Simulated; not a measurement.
## Molecular dynamics of K11S12, charge -1

The input (input.yaml):

```yaml
accuracy: low
crystal:
  lattice:
    - [8.512544, 0.0, 0.0]
    - [-4.256272, 7.372079, 0.0]
    - [0.0, 0.0, 11.69228]
  atoms:
    - { symbol: K, position: [0.0, 0.6421359, 0.25] }
    - { symbol: K, position: [0.3578641, 0.3578641, 0.25] }
    - { symbol: K, position: [0.6421359, 0.0, 0.25] }
    - { symbol: K, position: [0.0, 0.3071432, 0.0] }
    - { symbol: K, position: [0.6928568, 0.6928568, 0.0] }
    - { symbol: K, position: [0.3071432, 0.0, 0.0] }
    - { symbol: S, position: [0.6666667, 0.3333333, 0.0911196] }
    - { symbol: S, position: [0.6666667, 0.3333333, 0.4088804] }
    - { symbol: S, position: [0.3333333, 0.6666667, 0.4088804] }
    - { symbol: S, position: [0.3333333, 0.6666667, 0.0911196] }
    - { symbol: S, position: [0.0, 0.0, 0.3404881] }
    - { symbol: S, position: [0.0, 0.0, 0.1595119] }
    - { symbol: K, position: [0.0, 0.6421359, 0.75] }
    - { symbol: K, position: [0.3578641, 0.3578641, 0.75] }
    - { symbol: K, position: [0.6421359, 0.0, 0.75] }
    - { symbol: K, position: [0.0, 0.3071432, 0.5] }
    - { symbol: K, position: [0.6928568, 0.6928568, 0.5] }
    - { symbol: S, position: [0.6666667, 0.3333333, 0.5911196] }
    - { symbol: S, position: [0.6666667, 0.3333333, 0.9088804] }
    - { symbol: S, position: [0.3333333, 0.6666667, 0.9088804] }
    - { symbol: S, position: [0.3333333, 0.6666667, 0.5911196] }
    - { symbol: S, position: [0.0, 0.0, 0.8404881] }
    - { symbol: S, position: [0.0, 0.0, 0.6595119] }
total_charge: -1
basis:
  ecutwfc: 420.0
kpoints:
  mp_grid: { grid: [1, 1, 1] }
hamiltonian:
  xc: pbe
scf:
  occupations: { method: fermi_dirac, width: 0.05 }
  lower_state_search: "off"
md:
  timestep: 3.0
  n_steps: 110
  ensemble: nve
  temperature: 3000.0
  initial_velocities: maxwell_boltzmann
  seed: 235297
```

Run as:

```bash
$ dft run input.yaml --threads 1 --pin off --max-ram 3072MiB --backend cpu --events-out ev --progress --plain --runs-dir out
```

It starts from an unrelaxed structure (largest force component 0.31 eV/Å).

Output, in part (step lines):

```
md step     0: t =     0.00 fs  T =  3000.0 K  F+E_penalty+E_count = -27756.64443201 eV  E_kin = 8.531160 eV  conserved = -27748.11327208 eV  (9 SCF iters)
md step     1: t =     3.00 fs  T =  2972.0 K  F+E_penalty+E_count = -27756.56472341 eV  E_kin = 8.451427 eV  conserved = -27748.11329669 eV  (8 SCF iters)
md step     2: t =     6.00 fs  T =  2892.9 K  F+E_penalty+E_count = -27756.33778246 eV  E_kin = 8.226510 eV  conserved = -27748.11127199 eV  (8 SCF iters)
md step     3: t =     9.00 fs  T =  2775.6 K  F+E_penalty+E_count = -27756.00030431 eV  E_kin = 7.892916 eV  conserved = -27748.10738819 eV  (8 SCF iters)
md step     4: t =    12.00 fs  T =  2641.7 K  F+E_penalty+E_count = -27755.61565555 eV  E_kin = 7.512189 eV  conserved = -27748.10346674 eV  (8 SCF iters)
md step     5: t =    15.00 fs  T =  2512.1 K  F+E_penalty+E_count = -27755.24581669 eV  E_kin = 7.143750 eV  conserved = -27748.10206647 eV  (5 SCF iters)
md step     6: t =    18.00 fs  T =  2395.0 K  F+E_penalty+E_count = -27754.91458591 eV  E_kin = 6.810614 eV  conserved = -27748.10397147 eV  (4 SCF iters)
md step     7: t =    21.00 fs  T =  2282.0 K  F+E_penalty+E_count = -27754.59652646 eV  E_kin = 6.489339 eV  conserved = -27748.10718702 eV  (4 SCF iters)
[... lines left out ...]
md step   110: t =   330.00 fs  T =  1685.3 K  F+E_penalty+E_count = -27752.89430354 eV  E_kin = 4.792381 eV  conserved = -27748.10192270 eV  (8 SCF iters)
```

The steps, from the saved trajectory:

| time (fs) | T (K) | potential energy less start (eV) | conserved less start (meV/atom) |
| --- | --- | --- | --- |
| 0.0 | 3000 | 0.000 | 0.00 |
| 9.0 | 2776 | 0.644 | 0.26 |
| 18.0 | 2395 | 1.730 | 0.40 |
| 27.0 | 2012 | 2.814 | 0.21 |
| 36.0 | 1516 | 4.234 | 0.59 |
| 45.0 | 1211 | 5.105 | 0.70 |
| 54.0 | 1222 | 5.069 | 0.52 |
| 63.0 | 1349 | 4.702 | 0.25 |
| 72.0 | 1329 | 4.759 | 0.34 |
| 81.0 | 1260 | 4.960 | 0.57 |
| 90.0 | 1302 | 4.834 | 0.24 |
| 99.0 | 1238 | 5.022 | 0.47 |
| 108.0 | 1233 | 5.037 | 0.55 |
| 117.0 | 1367 | 4.653 | 0.40 |
| 126.0 | 1495 | 4.288 | 0.38 |
| 135.0 | 1583 | 4.038 | 0.34 |
| 144.0 | 1607 | 3.968 | 0.31 |
| 153.0 | 1585 | 4.034 | 0.44 |
| 162.0 | 1633 | 3.898 | 0.43 |
| 171.0 | 1751 | 3.555 | 0.14 |
| 180.0 | 1681 | 3.758 | 0.24 |
| 189.0 | 1485 | 4.323 | 0.66 |
| 198.0 | 1541 | 4.163 | 0.60 |
| 207.0 | 1800 | 3.419 | 0.31 |
| 216.0 | 1957 | 2.973 | 0.26 |
| 225.0 | 1930 | 3.053 | 0.45 |
| 234.0 | 1900 | 3.140 | 0.47 |
| 243.0 | 1895 | 3.149 | 0.32 |
| 252.0 | 1793 | 3.441 | 0.44 |
| 261.0 | 1683 | 3.758 | 0.51 |
| 270.0 | 1639 | 3.881 | 0.48 |
| 279.0 | 1644 | 3.866 | 0.48 |
| 288.0 | 1684 | 3.752 | 0.44 |
| 297.0 | 1721 | 3.645 | 0.36 |
| 306.0 | 1735 | 3.609 | 0.50 |
| 315.0 | 1803 | 3.411 | 0.27 |
| 324.0 | 1758 | 3.540 | 0.36 |

The run went to its last step. The conserved energy stayed within 0.71 meV per atom of its start (net change 0.49 meV per atom), so the integration is sound. A run of 0.33 ps of so small a system gives no equilibrium averages. Limits of this set-up: coarse k mesh, low accuracy level, charged cell in a uniform background, uncorrected.

Mean squared displacements from the first frame to the last, about the centre of mass: K 1.48 Å², S 1.95 Å².

Last frame:

```xyz
23
Lattice="8.5125 0.0000 0.0000 -4.2563 7.3721 0.0000 0.0000 0.0000 11.6923" Properties=species:S:1:pos:R:3
K -1.751 3.901 3.037
K 1.943 3.763 3.607
K 5.341 0.355 3.007
K -2.041 1.532 0.354
K 3.331 5.759 -0.391
K 2.503 -0.549 0.163
S 3.383 2.546 0.886
S 4.425 2.635 4.585
S -0.754 5.186 6.213
S 0.585 5.221 1.210
S 0.093 -0.815 2.453
S -0.223 1.140 3.446
K -2.383 3.561 9.301
K 1.059 3.756 7.900
K 4.168 -0.330 8.561
K -1.684 0.897 6.016
K 4.515 5.143 5.742
S 4.293 2.307 6.728
S 3.572 2.295 10.413
S -0.081 4.399 10.892
S 1.353 5.504 5.436
S 0.752 0.062 8.239
S -1.093 1.082 9.009
```

Run time: 7.1 min on 1 thread of Arm Neoverse V2, with other jobs on the host, peak memory 0.65 GiB.
